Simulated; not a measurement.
# Mg2NF: a trial structure relaxed, part 2 of 2

Aim: relax Mg2NF from this start, structure reported for this formula (I4_1/amd, No. 141), and see where it ends.

DFT PBE, scalar-relativistic, plane waves, PAW.

### Step 4. Full relaxation

The input, input.yaml:

```yaml
crystal:
  lattice:
    - [-2.1083141617, 2.1083141617, 5.0835043833]
    - [2.1083141617, -2.1083141617, 5.0835043833]
    - [2.1083141617, 2.1083141617, -5.0835043833]
  atoms:
    - { symbol: Mg, position: [0.2880021599, 0.2880021599, 0.0] }
    - { symbol: Mg, position: [0.0380021599, 0.5380021599, 0.5] }
    - { symbol: Mg, position: [0.4619978401, 0.9619978401, 0.5] }
    - { symbol: Mg, position: [0.7119978401, 0.7119978401, 0.0] }
    - { symbol: "N", position: [0.5, 0.5, 0.0] }
    - { symbol: "N", position: [0.25, 0.75, 0.5] }
    - { symbol: F, position: [0.0, 0.0, 0.0] }
    - { symbol: F, position: [0.75, 0.25, 0.5] }
basis:
  ecutwfc: 420
kpoints:
  mp_grid: { grid: [10, 10, 10] }
hamiltonian:
  xc: pbe
scf:
  occupations: { method: gaussian, width: 0.02 }
output:
  forces: true
  stress: true
  eigenvalues: true
relax:
  adjacent_minimum: "off"
  f_tol: 0.01
  max_steps: 80
  cell: { stress_tol: 0.05 }
```

The run is started by

```bash
$ dft run input.yaml --threads 1 --pin off --max-ram 2560MiB --backend cpu --events-out ev --progress --plain --runs-dir out
```

What it wrote:

```text
Warning: RAYON_NUM_THREADS=1 ignored (pool sized by the plan → 1); use --threads N
Engine: dft, x86_64-unknown-linux-gnu
Pseudopotentials: kind: paw
Pseudopotential: Mg, paw, valence charge 10, recommended cutoff 420 eV (normal), Mg.paw
Pseudopotential: N, paw, valence charge 5, recommended cutoff 420 eV (normal), N.paw
Pseudopotential: F, paw, valence charge 7, recommended cutoff 420 eV (normal), F.paw
Functional definition: PBE
  parameter kappa = 0.804
  parameter beta = 0.06672455060314922
  exchange = pbe_x(kappa = kappa, mu = beta*pi^2/3)
  correlation = pbe_c(beta = beta)
Crystal: 8 atoms, lattice volume = 90.384 Å³
Basis set: ecut = 420 eV, 1725 PW (Γ), exchange–correlation on 80×80×80 points (8 copies of the dense FFT grid, shifted against one another)
Bands: 40, of which v1, the nominal top of the filled ones, is band 32 counted from 1 (31 counted from 0)
Symmetry: 16 space group operations
Space group: I41/amd (ITA 141), of the structure as read, at distance tolerance 4.5e-5 Å
k-points: 102 of 1000
Non-local potential: Mg, projectors of the file, l = 0: 3, l = 1: 2, l = 2: 1
Non-local potential: N, projectors of the file, l = 0: 2, l = 1: 2, l = 2: 1
Non-local potential: F, projectors of the file, l = 0: 2, l = 1: 2, l = 2: 1
PAW form: soft (Blöchl's): semilocal exchange-correlation on the pseudo side does not see the compensation charge
PAW one-centre angular grid: Mg, 110 points (default); XC on 64 Gauss nodes
PAW one-centre angular grid: N, 110 points (default); XC on 64 Gauss nodes
PAW one-centre angular grid: F, 110 points (default); XC on 64 Gauss nodes
Initial density: superposition of atomic densities (neutral atoms: chi_scale 0, normalization atom), corrected by the library's trained network
Initial wavefunctions: pseudopotential atomic-orbital guess
Functional: x = pbe(κ = 0.804, μ = 0.2195149727645171), c = pbe(β = 0.06672455060314922)
SCF iter   1: F=—  HF=-10088.644032 eV  |F-HF|=—  |Δ(HF+E_count)|=         —  Δρ=2.25e-3  dr2=6.67e-3  ethr=1.77e-3  ⟨swp⟩=6.3  Hψ=17899  notcnv=0  defer=4
preconditioner: auto → Resta (q_TF=auto, 2.576 Å⁻¹)  ε∞=3.7  [insulator: Δε(μ)=2.212 eV  Ē_g=12.469 eV  σ=0.020 eV  W_gap=1.00  n_scr=32 (ndim 8)  ℏωp=20.7 eV  f_vac=0.000  D(μ)=0.00/eV (n_scr^D=0)  ε∞_Penn≈3.7]
SCF iter   2: F=—  HF=-10088.642708 eV  |F-HF|=—  |Δ(HF+E_count)|=   1.32e-3  Δρ=1.09e-3  dr2=9.51e-4  ethr=1.04e-5  ⟨swp⟩=2.1  Hψ=7196  notcnv=0  defer=228
SCF iter   3: F=—  HF=-10088.642694 eV  |F-HF|=—  |Δ(HF+E_count)|=   1.48e-5  Δρ=5.13e-4  dr2=3.64e-4  ethr=1.49e-6  ⟨swp⟩=2.0  Hψ=4482  notcnv=0  defer=228
SCF iter   4: F=—  HF=-10088.642689 eV  |F-HF|=—  |Δ(HF+E_count)|=   4.82e-6  Δρ=1.83e-4  dr2=1.78e-5  ethr=5.68e-7  ⟨swp⟩=2.0  Hψ=5486  notcnv=0  defer=228
SCF iter   5: F=—  HF=-10088.642656 eV  |F-HF|=—  |Δ(HF+E_count)|=   3.26e-5  Δρ=6.26e-5  dr2=2.19e-6  ethr=2.78e-8  ⟨swp⟩=2.0  Hψ=5180  notcnv=0  defer=228
SCF iter   6: F=—  HF=-10088.642657 eV  |F-HF|=—  |Δ(HF+E_count)|=   4.51e-7  Δρ=1.48e-5  dr2=1.25e-7  ethr=3.43e-9  ⟨swp⟩=2.1  Hψ=5259  notcnv=0  defer=228
SCF iter   7: F=-10088.642657 eV  HF=-10088.642657 eV  |F-HF|=1.10e-8  |Δ(HF+E_count)|=   5.29e-8  Δρ=4.00e-6  dr2=1.10e-8  ethr=1.56e-10  ⟨swp⟩=8.4  Hψ=16137  notcnv=0
SCF 1 converged in 7 iterations: F = -10088.642657 eV  dr2 = 1.10e-8
relax step   1: F+E_penalty+E_count = -10088.64265670 eV  Δ(F+E_penalty+E_count) = +0.000e0 eV  max|allowed force component| = 7.395e-4 eV/Å  Δτ_max = 0.0000 Å  P = +0.204 GPa  Ω = 90.384 Å³  (7 SCF iters, dr2 threshold 1.00e-7 eV, accepted)
Crystal: 8 atoms, lattice volume = 90.487 Å³
Initial density: handed on by an earlier stage of this run
Initial wavefunctions: those handed on with the density
iter 1 solved again at ethr=1.61e-7 eV; its pass at ethr=3.10e-3 eV (dr2=1.03e-4 eV) is discarded
SCF iter   1: F=—  HF=-10088.642533 eV  |F-HF|=—  |Δ(HF+E_count)|=         —  Δρ=2.92e-4  dr2=1.02e-4  ethr=1.61e-7  ⟨swp⟩=2.6  Hψ=16560  notcnv=0
preconditioner: auto → Resta (q_TF=auto, 2.575 Å⁻¹)  ε∞=3.8  [insulator: Δε(μ)=2.147 eV  Ē_g=12.456 eV  σ=0.020 eV  W_gap=1.00  n_scr=32 (ndim 8)  ℏωp=20.7 eV  f_vac=0.000  D(μ)=0.00/eV (n_scr^D=0)  ε∞_Penn≈3.8]
SCF iter   2: F=—  HF=-10088.642475 eV  |F-HF|=—  |Δ(HF+E_count)|=   5.77e-5  Δρ=1.41e-4  dr2=1.07e-5  ethr=1.60e-7  ⟨swp⟩=2.0  Hψ=5286  notcnv=0
SCF iter   3: F=—  HF=-10088.642473 eV  |F-HF|=—  |Δ(HF+E_count)|=   2.30e-6  Δρ=6.23e-5  dr2=4.22e-6  ethr=1.67e-8  ⟨swp⟩=2.3  Hψ=5329  notcnv=0
SCF iter   4: F=—  HF=-10088.642472 eV  |F-HF|=—  |Δ(HF+E_count)|=   1.22e-6  Δρ=1.39e-5  dr2=1.44e-7  ethr=6.60e-9  ⟨swp⟩=2.5  Hψ=5893  notcnv=0
SCF iter   5: F=-10088.642472 eV  HF=-10088.642472 eV  |F-HF|=1.36e-8  |Δ(HF+E_count)|=   4.99e-9  Δρ=7.27e-6  dr2=2.94e-8  ethr=1.78e-10  ⟨swp⟩=4.1  Hψ=12804  notcnv=0
SCF 2 converged in 5 iterations: F = -10088.642472 eV  dr2 = 2.94e-8
relax step   2: F+E_penalty+E_count = -10088.64247166 eV  Δ(F+E_penalty+E_count) = +1.850e-4 eV  max|allowed force component| = 5.077e-4 eV/Å  Δτ_max = 0.0008 Å  P = +0.093 GPa  Ω = 90.487 Å³  energy of the carried Pulay correction = -2.826e-4 eV  (5 SCF iters, dr2 threshold 1.14e-7 eV, accepted)
Crystal: 8 atoms, lattice volume = 90.567 Å³
Basis set: ecut = 420 eV, 1733 PW (Γ), exchange–correlation on 80×80×80 points (8 copies of the dense FFT grid, shifted against one another)
iter 1 solved again at ethr=9.72e-8 eV; its pass at ethr=3.10e-3 eV (dr2=6.22e-5 eV) is discarded
SCF iter   1: F=—  HF=-10088.642328 eV  |F-HF|=—  |Δ(HF+E_count)|=         —  Δρ=2.16e-4  dr2=6.19e-5  ethr=9.72e-8  ⟨swp⟩=2.9  Hψ=17263  notcnv=0
preconditioner: auto → Resta (q_TF=auto, 2.575 Å⁻¹)  ε∞=3.8  [insulator: Δε(μ)=2.145 eV  Ē_g=12.448 eV  σ=0.020 eV  W_gap=1.00  n_scr=32 (ndim 8)  ℏωp=20.6 eV  f_vac=0.000  D(μ)=0.00/eV (n_scr^D=0)  ε∞_Penn≈3.8]
SCF iter   2: F=—  HF=-10088.642282 eV  |F-HF|=—  |Δ(HF+E_count)|=   4.63e-5  Δρ=1.02e-4  dr2=6.14e-6  ethr=9.67e-8  ⟨swp⟩=2.0  Hψ=5356  notcnv=0
SCF iter   3: F=—  HF=-10088.642277 eV  |F-HF|=—  |Δ(HF+E_count)|=   5.19e-6  Δρ=4.36e-5  dr2=2.55e-6  ethr=9.60e-9  ⟨swp⟩=2.3  Hψ=5396  notcnv=0
SCF iter   4: F=—  HF=-10088.642276 eV  |F-HF|=—  |Δ(HF+E_count)|=   7.90e-7  Δρ=1.28e-5  dr2=1.32e-7  ethr=3.98e-9  ⟨swp⟩=2.4  Hψ=5231  notcnv=0
SCF iter   5: F=-10088.642276 eV  HF=-10088.642276 eV  |F-HF|=4.06e-9  |Δ(HF+E_count)|=   1.41e-8  Δρ=5.03e-6  dr2=1.55e-8  ethr=3.55e-11  ⟨swp⟩=4.3  Hψ=12750  notcnv=0
SCF 3 converged in 5 iterations: F = -10088.642276 eV  dr2 = 1.55e-8
relax step   3: F+E_penalty+E_count = -10088.64227576 eV  Δ(F+E_penalty+E_count) = +1.959e-4 eV  max|allowed force component| = 3.712e-4 eV/Å  Δτ_max = 0.0004 Å  P = +0.003 GPa  Ω = 90.567 Å³  energy of the carried Pulay correction = -5.021e-4 eV  (5 SCF iters, dr2 threshold 2.27e-8 eV, accepted)
Initial wavefunctions: pseudopotential atomic-orbital guess (no wavefunctions were taken with the density)
iter 1 solved again at ethr=1.20e-8 eV; its pass at ethr=3.10e-3 eV (dr2=7.67e-6 eV) is discarded
SCF iter   1: F=—  HF=-10088.642820 eV  |F-HF|=—  |Δ(HF+E_count)|=         —  Δρ=2.48e-5  dr2=9.41e-8  ethr=1.20e-8  ⟨swp⟩=3.3  Hψ=30022  notcnv=0  defer=1
preconditioner: auto → Resta (q_TF=auto, 2.575 Å⁻¹)  ε∞=3.8  [insulator: Δε(μ)=2.149 eV  Ē_g=12.448 eV  σ=0.020 eV  W_gap=1.00  n_scr=32 (ndim 8)  ℏωp=20.6 eV  f_vac=0.000  D(μ)=0.00/eV (n_scr^D=0)  ε∞_Penn≈3.8]
SCF iter   2: F=—  HF=-10088.642786 eV  |F-HF|=—  |Δ(HF+E_count)|=   3.44e-5  Δρ=1.08e-5  dr2=1.85e-8  ethr=1.47e-10  ⟨swp⟩=2.0  Hψ=7352  notcnv=0  defer=2
SCF iter   3: F=—  HF=-10088.642786 eV  |F-HF|=—  |Δ(HF+E_count)|=   4.08e-7  Δρ=5.45e-6  dr2=3.92e-9  ethr=2.88e-11  ⟨swp⟩=2.4  Hψ=5560  notcnv=0  defer=2
SCF iter   4: F=—  HF=-10088.642787 eV  |F-HF|=—  |Δ(HF+E_count)|=   1.03e-7  Δρ=2.42e-6  dr2=8.36e-10  ethr=6.13e-12  ⟨swp⟩=2.6  Hψ=5253  notcnv=0  defer=2
SCF iter   5: F=—  HF=-10088.642787 eV  |F-HF|=—  |Δ(HF+E_count)|=   2.46e-8  Δρ=5.54e-7  dr2=9.95e-11  ethr=1.31e-12  ⟨swp⟩=2.0  Hψ=5334  notcnv=0  defer=2
SCF iter   6: F=-10088.642787 eV  HF=-10088.642787 eV  |F-HF|=1.46e-11  |Δ(HF+E_count)|=   1.05e-9  Δρ=1.27e-7  dr2=1.00e-11  ethr=1.00e-12  ⟨swp⟩=4.2  Hψ=12464  notcnv=0
SCF 4 converged in 6 iterations: F = -10088.642787 eV  dr2 = 1.00e-11
relax step   4: F+E_penalty+E_count = -10088.64278660 eV  Δ(F+E_penalty+E_count) = -5.108e-4 eV  max|allowed force component| = 3.815e-4 eV/Å  Δτ_max = 0.0000 Å  P = +0.015 GPa  Ω = 90.567 Å³  stress off target by 1.75e-2 GPa  SCF on the basis re-selected at this cell (its energy is not comparable with the rows above)  (6 SCF iters)
basis re-selected at this cell: Δ(F+E_penalty+E_count) = -5.108e-4 eV, ΔP = +0.011 GPa vs the last step (what re-selecting the basis moved, of the pressure what is left beyond the Pulay correction that the steps carried, after the strain that the cell walked since its last selection, with what the two solves' SCF thresholds leave and, on support functions, any second-order correction that the steps lacked; it is no measure of the basis error at this ecutwfc). This SCF's stress stands 1.75e-2 GPa from its target on what of the cell is left free (relax.cell.stress_tol is 5.00e-2 GPa) and its largest allowed force component is 3.81e-4 eV/Å (relax.f_tol is 1.00e-2 eV/Å): within both
SCF converged after 6 iterations
Free energy (F): -10088.642787 eV
Harris-Foulkes:  -10088.642787 eV  (|F-HF|=1.46e-11)
Internal energy: -10088.642787 eV  (E = F + TS)
E sigma→0 (E₀):  -10088.642787 eV
Fermi energy:    8.400719 eV
--- Per-component energies (eV) ---
  E_band       = -1328.393509
  E_kinetic    = 985.233986
  E_local      = -7211.000690  (includes V_loc(G=0)·N_el)
  E_nonlocal   = 617.238228
  E_hartree    = 2536.405880
  E_xc         = -401.563624
  E_vxc        = -514.658915  (∫ρ·V_xc dr)
  E_paw        = -1822.977394  (= ΣΔE_a)
  E_vpaw       = -278.022258  (= ΣTr[D̂ρ^β])
  E_aug_tail   = 0.004327  (compensation charges beyond the density's cutoff)
  E_ewald      = -4791.983500
  E_smearing   = -0.000000  (= −TS)
  E_closure    = 0.000000  (closes the sum)
  Σ components = -10088.642787   (vs F -10088.642787, Δ=0.00e0)
--- Forces (eV/Å), atoms counted from 1 ---
  atom   1  Mg     0.00000000    -0.00000000    -0.00038150
  atom   2  Mg     0.00000000    -0.00000000    -0.00038150
  atom   3  Mg     0.00000000    -0.00000000     0.00038150
  atom   4  Mg     0.00000000     0.00000000     0.00038150
  atom   5  N      0.00000000     0.00000000     0.00000000
  atom   6  N      0.00000000     0.00000000     0.00000000
  atom   7  F      0.00000000     0.00000000     0.00000000
  atom   8  F     -0.00000000    -0.00000000     0.00000000
  max |Σ_I F_I| component: 3.89e-17 eV/Å
--- Stress (GPa, compression-positive) ---
        0.013094       0.000000      -0.000000
        0.000000       0.013094      -0.000000
        0.000000       0.000000       0.017470
  P = ⅓ Tr σ = 0.0146 GPa (0.146 kbar)
--- Band table (eV; the first three rows and the last of 102) ---
  k-point 0: bands = ["-66.5043", "-66.4995", "-66.4955", "-66.4932", "-33.3280", "-33.3280", "-33.3198", "-33.3198", "-33.2915", "-33.2765", "-33.2617", "-33.2476", "-33.1990", "-33.1990", "-33.1539", "-33.1539", "-16.9349", "-16.7955", "-5.0930", "-4.1213", "0.9927", "1.1208", "1.1208", "1.1981", "1.1981", "2.1907", "4.9131", "6.2013", "6.2013", "6.6876", "6.6876", "7.2461", "9.4750", "13.8866", "14.0650", "15.2741", "15.9975", "16.3904", "16.3904", "16.5954"]
  k-point 1: bands = ["-66.5039", "-66.4995", "-66.4955", "-66.4935", "-33.3299", "-33.3265", "-33.3218", "-33.3184", "-33.2905", "-33.2763", "-33.2637", "-33.2490", "-33.1981", "-33.1963", "-33.1565", "-33.1534", "-16.9249", "-16.7931", "-5.0685", "-4.1329", "1.0041", "1.0651", "1.1582", "1.1913", "1.2591", "2.1859", "4.8846", "6.0210", "6.0954", "6.3019", "6.6993", "7.2910", "9.9866", "13.9901", "14.3563", "15.4170", "15.4312", "16.0045", "16.5016", "16.5864"]
  k-point 2: bands = ["-66.5028", "-66.4995", "-66.4957", "-66.4944", "-33.3347", "-33.3274", "-33.3222", "-33.3148", "-33.2877", "-33.2762", "-33.2686", "-33.2528", "-33.1957", "-33.1888", "-33.1631", "-33.1521", "-16.8983", "-16.7878", "-4.9862", "-4.1600", "0.9235", "0.9253", "1.1789", "1.2896", "1.3467", "2.1650", "4.8464", "5.7317", "5.7398", "5.8793", "6.7224", "7.3262", "11.0139", "14.1801", "14.2738", "15.0106", "15.1016", "15.6822", "16.8810", "17.0716"]
  k-point 101: bands = ["-66.5022", "-66.5022", "-66.4940", "-66.4940", "-33.3289", "-33.3289", "-33.3191", "-33.3191", "-33.2829", "-33.2829", "-33.2557", "-33.2557", "-33.1983", "-33.1983", "-33.1544", "-33.1544", "-16.8650", "-16.8650", "-4.6703", "-4.6703", "0.8849", "0.8849", "1.4374", "1.4374", "1.7104", "1.7104", "5.6833", "5.6833", "6.0370", "6.0370", "7.0534", "7.0534", "11.8360", "11.8360", "14.4158", "14.4158", "14.4217", "14.4217", "17.3608", "17.3608"]
--- Relaxed structure (3 steps of the walk, 3 accepted, 1 SCFs on fresh bases) ---
  F+E_penalty+E_count = -10088.64278660 eV   max|allowed force component| = 3.815e-4 eV/Å   (the final SCF, on the basis selected at the relaxed cell)
  cell:  # Å, volume = 90.5672 Å³
    - [-2.109074017131389, 2.109074017131389, 5.090110866673781]
    - [2.109074017131389, -2.109074017131389, 5.090110866673781]
    - [2.109074017131389, 2.109074017131389, -5.090110866673781]
  atoms:
    - { symbol: Mg, position: [0.28811818817617796, 0.28811818817617796, -1.3548508682382099e-36] }
    - { symbol: Mg, position: [0.038118188176177965, 0.538118188176178, 0.5] }
    - { symbol: Mg, position: [0.4618818118238221, 0.9618818118238222, 0.5] }
    - { symbol: Mg, position: [0.7118818118238219, 0.7118818118238219, 6.077314594154933e-37] }
    - { symbol: N, position: [0.49999999999999994, 0.49999999999999994, -1.2656425806175869e-36] }
    - { symbol: N, position: [0.24999999999999997, 0.75, 0.5] }
    - { symbol: F, position: [9.330934227590598e-21, 9.330934227590599e-21, -2.2469337444444385e-36] }
    - { symbol: F, position: [0.75, 0.24999999999999997, 0.5] }
```

Wall time 46 s (1 thread of Intel Xeon Platinum 8488C (Sapphire Rapids), shared host); peak memory 0.61 GiB.

Step by step:

| step | E - E(step 1) (eV/cell) | largest force component (eV/Å) | pressure (GPa) | volume (Å³) |
| --- | --- | --- | --- | --- |
| 1 | 0.0000 | 0.0007 | 0.20 | 90.38 |
| 2 | 0.0002 | 0.0005 | 0.09 | 90.49 |
| 3 | 0.0004 | 0.0004 | 0.00 | 90.57 |
| 4 | -0.0001 | 0.0004 | 0.01 | 90.57 |

Step 1 is the start. Step 4 repeats the geometry before it on a plane-wave basis chosen anew for that cell, so its energy need not be comparable with the rows above.

Lengths and angles in the start's conventional setting:

|  | before | after | change |
| --- | --- | --- | --- |
| a (Å) | 4.217 | 4.218 | 0.0 % |
| b (Å) | 4.217 | 4.218 | 0.0 % |
| c (Å) | 10.167 | 10.180 | +0.1 % |
| volume (Å³/atom) | 11.30 | 11.32 | +0.2 % |
| shortest distance (Å) | 2.143 | 2.144 | 0.0 % |
| space group (0.01 Å) | I4_1/amd | I4_1/amd | same |

The run keeps the 16 symmetry operations of the start, so it could not have lowered the symmetry.

### Step 5. Variant: occupations.width 0.025

The input, input.yaml:

```yaml
crystal:
  lattice:
    - [-2.1090740171, 2.1090740171, 5.0901108667]
    - [2.1090740171, -2.1090740171, 5.0901108667]
    - [2.1090740171, 2.1090740171, -5.0901108667]
  atoms:
    - { symbol: Mg, position: [0.2881181882, 0.2881181882, 0.0] }
    - { symbol: Mg, position: [0.0381181882, 0.5381181882, 0.5] }
    - { symbol: Mg, position: [0.4618818118, 0.9618818118, 0.5] }
    - { symbol: Mg, position: [0.7118818118, 0.7118818118, 0.0] }
    - { symbol: "N", position: [0.5, 0.5, 0.0] }
    - { symbol: "N", position: [0.25, 0.75, 0.5] }
    - { symbol: F, position: [0.0, 0.0, 0.0] }
    - { symbol: F, position: [0.75, 0.25, 0.5] }
basis:
  ecutwfc: 420
kpoints:
  mp_grid: { grid: [10, 10, 10] }
hamiltonian:
  xc: pbe
scf:
  occupations: { method: gaussian, width: 0.025 }
output:
  forces: true
  eigenvalues: true
  stress: true
```

The run is started by

```bash
$ dft run input.yaml --threads 1 --pin off --max-ram 2560MiB --backend cpu --events-out ev --progress --plain --runs-dir out
```

What it wrote, cut to the lines that bear on the results:

```text
Warning: RAYON_NUM_THREADS=1 ignored (pool sized by the plan → 1); use --threads N
[...]
[... 5 set-up lines as earlier in the session ...]
[...]
Crystal: 8 atoms, lattice volume = 90.567 Å³
[...]
  atom   5  N      0.00000000     0.00000000     0.00000000
  atom   6  N      0.00000000     0.00000000     0.00000000
  atom   7  F      0.00000000    -0.00000000     0.00000000
  atom   8  F      0.00000000    -0.00000000     0.00000000
[...]
--- Stress (GPa, compression-positive) ---
        0.013234       0.000000      -0.000000
        0.000000       0.013234       0.000000
        0.000000       0.000000       0.017702
  P = ⅓ Tr σ = 0.0147 GPa (0.147 kbar)
--- Band table (eV; the first three rows and the last of 102) ---
[...]
```

Run time: 11 s. Hardware: 1 thread of Intel Xeon Platinum 8488C (Sapphire Rapids), shared host; peak memory 0.59 GiB.

```csv
run,ending,energy change,pressure (GPa),gap (eV),force (eV/Å),cycles,time
step 4,converged,0,0.0,2.15,0.00,-,46 s
variant,converged,0.0 meV/atom (σ→0),0.0,2.15,0.00,7,11 s
```

The changed input (smearing) leaves the energy the same to the digits printed.

### Step 6. Results

What follows sums up all 2 parts. Changes of volume or cell count from the first structure of part 1.

Formation energies count from the elements, computed with the same settings in runs not shown here.

| quantity | value |
| --- | --- |
| cell (conventional) | a = 4.218 Å, b = 4.218 Å, c = 10.180 Å, α = 90.00°, β = 90.00°, γ = 90.00° |
| space group | I4_1/amd (No. 141) |
| volume | 11.32 Å³/atom |
| gap on the mesh | 2.15 eV |
| formation energy from the elements | -1.778 eV/atom |

**Reading.** The space group stayed I4_1/amd, and from the first guess the volume went from 11.00 to 11.32 Å³/atom. With -1.78 eV/atom it lies under the elements, which doesn't yet make it stable against other compounds of them.

The gaps are Kohn-Sham values of a semilocal functional, not quasiparticle or optical gaps. Such gaps usually fall short of the measured ones.
